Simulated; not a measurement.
# C₄H₆AlFO₂: a spread of methods and bases

Aim: run C₄H₆AlFO₂ under a spread of inputs, and see what each costs and gives.

Computed with an electronic-structure code, Gaussian basis. Level: the settings change from run to run.

### 1 The molecule

An earlier PBE0-D4 in a triple-zeta def2 set relaxation fixed the geometry.

SMILES `[CH3][Al-]1([F])[O]C=CC=[O+]1`, 14 atoms, charge 0, spin multiplicity 1.

Atoms are counted from 1 here; the program's logs count them from 0.

Bond lengths: C1–Al2 1.935 Å, C1–H9 1.094 Å, C1–H10 1.094 Å, C1–H11 1.094 Å, Al2–F3 1.661 Å, Al2–O4 1.836 Å, Al2–O8 1.836 Å, O4–C5 1.266 Å, C5–C6 1.389 Å, C5–H12 1.094 Å, C6–C7 1.389 Å, C6–H13 1.080 Å, C7–O8 1.266 Å, C7–H14 1.094 Å. Angles: Al2–C1–H9 111.4°, Al2–C1–H10 112.1°, Al2–C1–H11 111.4°, H9–C1–H10 107.3°, H9–C1–H11 106.9°, H10–C1–H11 107.4°, C1–Al2–F3 120.4°, C1–Al2–O4 113.0°, C1–Al2–O8 113.0°, F3–Al2–O4 106.1°, F3–Al2–O8 106.1°, O4–Al2–O8 95.1°, Al2–O4–C5 125.5°, O4–C5–C6 125.7°, O4–C5–H12 115.7°, C6–C5–H12 118.6°, C5–C6–C7 121.5°, C5–C6–H13 119.2° and more.

### 2 PBE-QIDH/6-31++G**

Set apart from the defaults: coordinates scaled by 0.92, a grid of angular degree 11.

in.yaml reads:

```yaml
crystal:
  periodic: [false, false, false]
  atoms:
    - {symbol: C, position_ang: [0.419352, -2.233242, -0.556069]}
    - {symbol: Al, position_ang: [0.626717, -0.728880, 0.373467]}
    - {symbol: F, position_ang: [1.624385, -0.665645, 1.529063]}
    - {symbol: O, position_ang: [0.955062, 0.611053, -0.601593]}
    - {symbol: C, position_ang: [0.375069, 1.621014, -0.582302]}
    - {symbol: C, position_ang: [-0.679059, 1.862983, 0.099037]}
    - {symbol: C, position_ang: [-1.221246, 0.966476, 0.831343]}
    - {symbol: O, position_ang: [-0.828653, -0.120322, 0.978076]}
    - {symbol: H, position_ang: [0.110720, -2.988993, 0.032712]}
    - {symbol: H, position_ang: [-0.257424, -2.132476, -1.294160]}
    - {symbol: H, position_ang: [1.284129, -2.525984, -0.979659]}
    - {symbol: H, position_ang: [0.747054, 2.349794, -1.169148]}
    - {symbol: H, position_ang: [-1.099294, 2.761926, 0.040715]}
    - {symbol: H, position_ang: [-2.068585, 1.195338, 1.324831]}
basis:
  gaussian: {orbitals: "6-31++G**", final_grid: {core_spheres: 5, valence_spheres: 4, degree: 11}}
hamiltonian: {xc: {name: PBE-QIDH}}
output: {forces: true}
```

Command:

```console
$ dft run in.yaml --threads 4 --pin off --events-out ev --progress --plain --max-ram 11315MiB
```

The log of the run (excerpt; [...] marks lines left out):

```text
Functional definition: PBE-QIDH
  name "PBE-QIDH"
  cite "Brémond, Sancho-García, Pérez-Jiménez & Adamo, J. Chem. Phys. 141, 031101 (2014) doi:10.1063/1.4890314"
  cite "Perdew, Burke & Ernzerhof, Phys. Rev. Lett. 77, 3865 (1996) doi:10.1103/PhysRevLett.77.3865"
[...]
1669 factors; integrals over basis functions are off by at most 1.3e-3 eV
[...]
mean field -17621.25894150 eV, -647.5693219818 hartree, gradient 3.0e-6 eV, S^2 0.000000; 0 other end points of the search recorded, 0 dependent functions left out
12 core orbitals not correlated: weight in the atoms' cores, before any rotation towards them, 0.999 or more for the frozen orbitals, at most 0.000 for the correlated occupied ones
reference -17621.25897854 eV, -647.5693233430 hartree; 22, 22 occupied and 158, 158 virtual orbitals, 1669 factors
second order -33.91484184 eV of doubles, -0.00000000 eV of singles
[...]
Total energy: -17632.56392582 eV, -647.9847724928 hartree
Atom 0 at     0.419352    -2.233242    -0.556069 Å, force     0.055803     0.206991     0.148298 eV/Å
Atom 1 at     0.626717    -0.728880     0.373467 Å, force    -0.936354    -1.960896    -1.962258 eV/Å
Atom 2 at     1.624385    -0.665645     1.529063 Å, force     4.199806     0.230171     4.849878 eV/Å
Atom 3 at     0.955062     0.611053    -0.601593 Å, force     5.904463    -6.362895    -2.176188 eV/Å
Atom 4 at     0.375069     1.621014    -0.582302 Å, force     0.062458     5.094709    -2.117414 eV/Å
Atom 5 at    -0.679059     1.862983     0.099037 Å, force    -1.665830     3.856807    -0.095408 eV/Å
Atom 6 at    -1.221246     0.966476     0.831343 Å, force    -4.060815     3.406187     1.536384 eV/Å
Atom 7 at    -0.828653    -0.120322     0.978076 Å, force     0.553867    -8.556133     2.560364 eV/Å
Atom 8 at     0.110720    -2.988993     0.032712 Å, force    -1.159208    -2.786402     2.187449 eV/Å
Atom 9 at    -0.257424    -2.132476    -1.294160 Å, force    -2.529275     0.371894    -2.751285 eV/Å
Atom 10 at     1.284129    -2.525984    -0.979659 Å, force     3.205547    -1.059561    -1.579054 eV/Å
Atom 11 at     0.747054     2.349794    -1.169148 Å, force     1.424764     2.948765    -2.303136 eV/Å
Atom 12 at    -1.099294     2.761926     0.040715 Å, force    -1.692717     3.624732    -0.233577 eV/Å
Atom 13 at    -2.068585     1.195338     1.324831 Å, force    -3.362509     0.985632     1.935950 eV/Å
Dipole moment:    -0.554699     0.697627    -0.303264 e Å
```

Run time: 8.5 s. Hardware: 4 threads of Arm Neoverse V2, shared host; peak memory 0.69 GiB.

Largest force 8.949 eV/Å, dipole 4.52 D.

### 3 revPBE0/def2-SVPD

Set apart from the defaults: atoms shaken by 0.03 Å, D3(BJ) with three-body dispersion.

in.yaml reads:

```yaml
crystal:
  periodic: [false, false, false]
  atoms:
    - {symbol: C, position_ang: [0.402976, -2.396658, -0.594694]}
    - {symbol: Al, position_ang: [0.684317, -0.760240, 0.423675]}
    - {symbol: F, position_ang: [1.767081, -0.746818, 1.649070]}
    - {symbol: O, position_ang: [1.043956, 0.669792, -0.630747]}
    - {symbol: C, position_ang: [0.388989, 1.785351, -0.623389]}
    - {symbol: C, position_ang: [-0.710563, 2.054817, 0.086800]}
    - {symbol: C, position_ang: [-1.356630, 0.986494, 0.926446]}
    - {symbol: O, position_ang: [-0.897705, -0.151188, 1.047882]}
    - {symbol: H, position_ang: [0.111547, -3.227082, 0.070277]}
    - {symbol: H, position_ang: [-0.305274, -2.328217, -1.365959]}
    - {symbol: H, position_ang: [1.337142, -2.680316, -1.032590]}
    - {symbol: H, position_ang: [0.807485, 2.545074, -1.280029]}
    - {symbol: H, position_ang: [-1.210324, 3.024653, 0.052707]}
    - {symbol: H, position_ang: [-2.214080, 1.329715, 1.473941]}
basis:
  gaussian: {orbitals: def2-SVPD}
hamiltonian: {xc: {name: revPBE0}, dispersion: d3bjatm}
output: {forces: true}
```

Same command.

The log of the run (excerpt; [...] marks lines left out):

```text
Functional definition: revPBE0
  name "revPBE0"
  cite "Zhang & Yang, Phys. Rev. Lett. 80, 890 (1998) doi:10.1103/PhysRevLett.80.890"
  cite "Adamo & Barone, J. Chem. Phys. 110, 6158 (1999) doi:10.1063/1.478522"
  cite "Perdew, Burke & Ernzerhof, Phys. Rev. Lett. 77, 3865 (1996) doi:10.1103/PhysRevLett.77.3865"
[...]
1860 factors; their error is unknown
[...]
mean field -17641.40977675 eV, -648.3098515185 hartree, gradient 1.9e-5 eV, S^2 0.000000; 0 other end points of the search recorded, 0 dependent functions left out
[...]
reference -17641.40983089 eV, -648.3098535082 hartree; 34, 34 occupied and 187, 187 virtual orbitals, 1860 factors
Total energy: -17642.10472522 eV, -648.3353904037 hartree
Atom 0 at     0.402976    -2.396658    -0.594694 Å, force     0.532171     0.123350     2.028267 eV/Å
[...]
Atom 4 at     0.388989     1.785351    -0.623389 Å, force     2.359175    -1.027330    -1.316723 eV/Å
Atom 5 at    -0.710563     2.054817     0.086800 Å, force    -3.551517    -1.592034     2.882362 eV/Å
Atom 6 at    -1.356630     0.986494     0.926446 Å, force     2.112487     3.876535    -2.266499 eV/Å
Atom 7 at    -0.897705    -0.151188     1.047882 Å, force    -0.794609    -0.981799     0.854931 eV/Å
Atom 8 at     0.111547    -3.227082     0.070277 Å, force    -0.039898     0.019119    -0.030914 eV/Å
Atom 9 at    -0.305274    -2.328217    -1.365959 Å, force    -1.365331     0.191864    -1.403533 eV/Å
Atom 10 at     1.337142    -2.680316    -1.032590 Å, force     1.014496    -0.377831    -0.538058 eV/Å
Atom 11 at     0.807485     2.545074    -1.280029 Å, force     0.133226     0.395965    -0.207208 eV/Å
Atom 12 at    -1.210324     3.024653     0.052707 Å, force     0.128548    -0.079001    -0.067661 eV/Å
Atom 13 at    -2.214080     1.329715     1.473941 Å, force    -1.032116    -0.268268     0.580241 eV/Å
Dipole moment:    -0.731443     0.741596    -0.205379 e Å
```

Wall time 5.5 s (4 threads of Arm Neoverse V2, shared host); peak memory 0.78 GiB.

Largest force 4.963 eV/Å, dipole 5.10 D.

### 4 SPW92/def2-mTZVPP

in.yaml reads:

```yaml
crystal:
  periodic: [false, false, false]
  atoms:
    - {symbol: C, position_ang: [0.455817, -2.427437, -0.604423]}
    - {symbol: Al, position_ang: [0.681214, -0.792260, 0.405943]}
    - {symbol: F, position_ang: [1.765635, -0.723527, 1.662024]}
    - {symbol: O, position_ang: [1.038111, 0.664188, -0.653905]}
    - {symbol: C, position_ang: [0.407683, 1.761972, -0.632937]}
    - {symbol: C, position_ang: [-0.738108, 2.024982, 0.107649]}
    - {symbol: C, position_ang: [-1.327441, 1.050517, 0.903634]}
    - {symbol: O, position_ang: [-0.900710, -0.130785, 1.063126]}
    - {symbol: H, position_ang: [0.120348, -3.248905, 0.035556]}
    - {symbol: H, position_ang: [-0.279808, -2.317909, -1.406696]}
    - {symbol: H, position_ang: [1.395793, -2.745635, -1.064847]}
    - {symbol: H, position_ang: [0.812015, 2.554124, -1.270814]}
    - {symbol: H, position_ang: [-1.194885, 3.002093, 0.044255]}
    - {symbol: H, position_ang: [-2.248462, 1.299281, 1.440034]}
basis:
  gaussian: {orbitals: def2-mTZVPP}
hamiltonian: {xc: {name: SPW92}}
```

Launched as before.

The log of the run:

```text
Functional definition: SPW92
  name "SPW92"
  cite "Dirac, Proc. Camb. Phil. Soc. 26, 376 (1930) doi:10.1017/S0305004100016108"
  cite "Slater, Phys. Rev. 81, 385 (1951) doi:10.1103/PhysRev.81.385"
  cite "Perdew & Wang, Phys. Rev. B 45, 13244 (1992) doi:10.1103/PhysRevB.45.13244"
  exchange = slater_x
  correlation = pw_c
1769 factors; their error is unknown
mean field evaluation 1: about -17527.9791 eV, gradient 1.0e2 eV
mean field evaluation 2: about -17492.9133 eV, gradient 1.7e2 eV
mean field evaluation 4: about -17547.8545 eV, gradient 1.7e1 eV
mean field evaluation 8: about -17548.4202 eV, gradient 1.2e-1 eV
mean field evaluation 16: about -17548.3867 eV, gradient 1.4e-3 eV
mean field -17548.38667023 eV, -644.8913154074 hartree, gradient 4.2e-5 eV, S^2 0.000000; 0 other end points of the search recorded, 0 dependent functions left out
reference -17548.38671478 eV, -644.8913170445 hartree; 34, 34 occupied and 166, 166 virtual orbitals, 1769 factors
Total energy: -17548.38671478 eV, -644.8913170445 hartree
```

It took 1.2 s on 4 threads of Arm Neoverse V2, shared host; peak memory 0.29 GiB.

### 5 r2SCANh/cc-pVTZ

This run has density fitting with cc-pVTZ-jkfit, D4 dispersion, high accuracy.

Changes to in.yaml since step 4:

```diff
@@ -18,3 +18,4 @@
 basis:
-  gaussian: {orbitals: def2-mTZVPP}
-hamiltonian: {xc: {name: SPW92}}
+  gaussian: {orbitals: cc-pVTZ, fitting: {mean_field: cc-pVTZ-jkfit}}
+hamiltonian: {xc: {name: r2SCANh}, dispersion: d4}
+accuracy: high
```

Same command.

The log of the run (excerpt; [...] marks lines left out):

```text
Functional definition: r2SCANh
  name "r2SCANh"
  cite "Bursch, Neugebauer, Ehlert & Grimme, J. Chem. Phys. 156, 134105 (2022) doi:10.1063/5.0086040"
  cite "Furness, Kaplan, Ning, Perdew & Sun, J. Phys. Chem. Lett. 11, 8208 (2020) doi:10.1021/acs.jpclett.0c02405"
  cite "Furness, Kaplan, Ning, Perdew & Sun, J. Phys. Chem. Lett. 11, 9248 (2020) doi:10.1021/acs.jpclett.0c03077"
  parent r2scan
[...]
854 factors; integrals over basis functions are off by at most 8.4e-1 eV
[...]
mean field -17655.91085045 eV, -648.8427561478 hartree, gradient 2.1e-8 eV, S^2 0.000000; 0 other end points of the search recorded, 0 dependent functions left out
reference -17655.91085164 eV, -648.8427561915 hartree; 34, 34 occupied and 294, 294 virtual orbitals, 854 factors
Total energy: -17656.00629061 eV, -648.8462635092 hartree
```

Wall time 18 s (4 threads of Arm Neoverse V2, shared host); peak memory 0.9 GiB.

### 6 SPW92/def2-SVPD

This run has density fitting with cc-pVTZ-jkfit, the search for lower states set to full.

Changes to in.yaml since step 5:

```diff
@@ -18,4 +18,5 @@
 basis:
-  gaussian: {orbitals: cc-pVTZ, fitting: {mean_field: cc-pVTZ-jkfit}}
-hamiltonian: {xc: {name: r2SCANh}, dispersion: d4}
-accuracy: high
+  gaussian: {orbitals: def2-SVPD, fitting: {mean_field: cc-pVTZ-jkfit}}
+hamiltonian: {xc: {name: SPW92}}
+scf: {lower_state_search: full}
+output: {forces: true}
```

The command is unchanged.

The log of the run (excerpt; [...] marks lines left out):

```text
Functional definition: SPW92
  name "SPW92"
  cite "Dirac, Proc. Camb. Phil. Soc. 26, 376 (1930) doi:10.1017/S0305004100016108"
  cite "Slater, Phys. Rev. 81, 385 (1951) doi:10.1103/PhysRev.81.385"
  cite "Perdew & Wang, Phys. Rev. B 45, 13244 (1992) doi:10.1103/PhysRevB.45.13244"
[...]
854 factors; integrals over basis functions are off by at most 1.9e-1 eV
[...]
mean field -17534.57040554 eV, -644.3835770451 hartree, gradient 4.4e-5 eV, S^2 0.000000; 1 other end points of the search recorded, 0 dependent functions left out
[...]
reference -17534.57046053 eV, -644.3835790656 hartree; 34, 34 occupied and 187, 187 virtual orbitals, 854 factors
Total energy: -17534.57046053 eV, -644.3835790656 hartree
Atom 0 at     0.455817    -2.427437    -0.604423 Å, force     0.080235     0.593419     0.365247 eV/Å
[...]
Atom 4 at     0.407683     1.761972    -0.632937 Å, force    -0.136727    -0.096826     0.137614 eV/Å
Atom 5 at    -0.738108     2.024982     0.107649 Å, force     0.216456    -0.423444     0.048601 eV/Å
Atom 6 at    -1.327441     1.050517     0.903634 Å, force     0.170161     0.029763    -0.130844 eV/Å
Atom 7 at    -0.900710    -0.130785     1.063126 Å, force     0.106260    -0.259085     0.048274 eV/Å
Atom 8 at     0.120348    -3.248905     0.035556 Å, force    -0.161487    -0.383244     0.332677 eV/Å
Atom 9 at    -0.279808    -2.317909    -1.406696 Å, force    -0.366059     0.080366    -0.386779 eV/Å
Atom 10 at     1.395793    -2.745635    -1.064847 Å, force     0.470018    -0.133472    -0.212633 eV/Å
Atom 11 at     0.812015     2.554124    -1.270814 Å, force     0.235932     0.476308    -0.375652 eV/Å
Atom 12 at    -1.194885     3.002093     0.044255 Å, force    -0.285711     0.607420    -0.041356 eV/Å
Atom 13 at    -2.248462     1.299281     1.440034 Å, force    -0.546979     0.155076     0.316449 eV/Å
Dipole moment:    -0.604381     0.694801    -0.360710 e Å
```

Wall time 2.4 s (4 threads of Arm Neoverse V2, shared host); peak memory 0.39 GiB.

Largest force 0.846 eV/Å, dipole 4.75 D.

[end of part 1 of 2]
